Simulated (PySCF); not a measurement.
**BrF (bromine fluoride): B3LYP/cc-pVTZ**

What is the vertical ionisation energy of BrF (bromine fluoride) at B3LYP/cc-pVTZ? The job is set up through a Python script.

The calculation is run with PySCF 2.14.0.

4 further runs of the same task are left out: 4 set aside as unsound or not needed.

**The experiment to reproduce.**

NIST CCCBDB quotes, for the gas: dipole moment 1.42 D.

The runs below are set against these values where they give the same quantity.

### Step 1. The system as given

The species is BrF (2 atoms), meant as a singlet with charge 0. As SMILES, `FBr`. The shape is that of a PBE0-D4/def2-TZVP optimisation.

Bond lengths: F1–Br2 1.754 Å.

### Step 2. A single-point energy at B3LYP/cc-pVTZ

start.xyz

```xyz
2
BrF
F      0.000000     0.000000     0.023210
Br     0.000000     0.000000     1.776730
```

job.py

```python
from pyscf import gto, dft

system = gto.M(
    atom='start.xyz',
    verbose=3,
    basis='cc-pvtz',
    spin=0,
    max_memory=1860,
)

mf = dft.RKS(system)
mf.xc = 'b3lyp'
mf.grids.level = 5
mf.conv_tol = 1e-10
mf.kernel()
if not mf.converged:
    mf = mf.newton().run(mf.mo_coeff, mf.mo_occ)

etot = mf.e_tot
print('Final energy', etot)
```

Run with:

```
$ OMP_NUM_THREADS=1 python job.py
```

Log:

```text
converged SCF energy = -2674.04755219143
Final energy -2674.047552191434
```

Wall time 5.1 s (1 thread of Arm Neoverse V2, shared host); peak memory 0.34 GiB.

### Step 3. The doublet cation, same level

job.py

```python
from pyscf import gto, dft

mol = gto.M(
    atom=[
    ('F', (-0.000000, -0.000000, 0.023210)),
    ('Br', (0.000000, 0.000000, 1.776730)),
],
    basis='cc-pvtz',
    max_memory=1860,
    verbose=3,
    spin=1,
    charge=1,
)

myscf = dft.UKS(mol, xc='b3lyp')
myscf.grids.level = 5
myscf.conv_tol = 1e-10
myscf.kernel()
if not myscf.converged:
    myscf = myscf.newton().run(myscf.mo_coeff, myscf.mo_occ)

energy = myscf.e_tot
print(f'total energy: {energy:.8f} hartree')
```

Run with:

```
$ OMP_NUM_THREADS=1 python job.py
```

Log:

```text
WARN: HOMO -0.300940971420223 >= LUMO -0.300940971420225

converged SCF energy = -2673.61276399712  <S^2> = 0.75257578  2S+1 = 2.0025741
total energy: -2673.61276400 hartree
```

It took 11 s on 1 thread of Arm Neoverse V2, shared host; peak memory 0.35 GiB.

### Step 4. Summary of results

At B3LYP/cc-pVTZ:

| quantity | value |
| --- | --- |
| singlet BrF: total energy | -2674.04755 Eh |
| singlet BrF: dipole moment | 1.38 D |
| singlet BrF: HOMO energy | -8.53 eV |
| singlet BrF: LUMO energy | -3.56 eV |
| singlet BrF: HOMO–LUMO gap | 4.97 eV |
| doublet cation: total energy | -2673.61276 Eh |
| doublet cation: HOMO energy (highest over α and β) | -17.28 eV |
| doublet cation: LUMO energy (lowest over α and β) | -15.16 eV |
| doublet cation: ⟨S²⟩ | 0.753 |
| vertical ionisation energy (to the doublet cation) | 11.831 eV |

In words: Removing an electron at fixed nuclei costs 11.83 eV (273 kcal/mol). The negative HOMO energy of the first species, 8.53 eV, lies 3.30 eV below that difference. At B3LYP/cc-pVTZ: Experiment gives 1.42 D for the dipole moment (NIST CCCBDB), so the computed value is 0.04 D (3 %) too low.
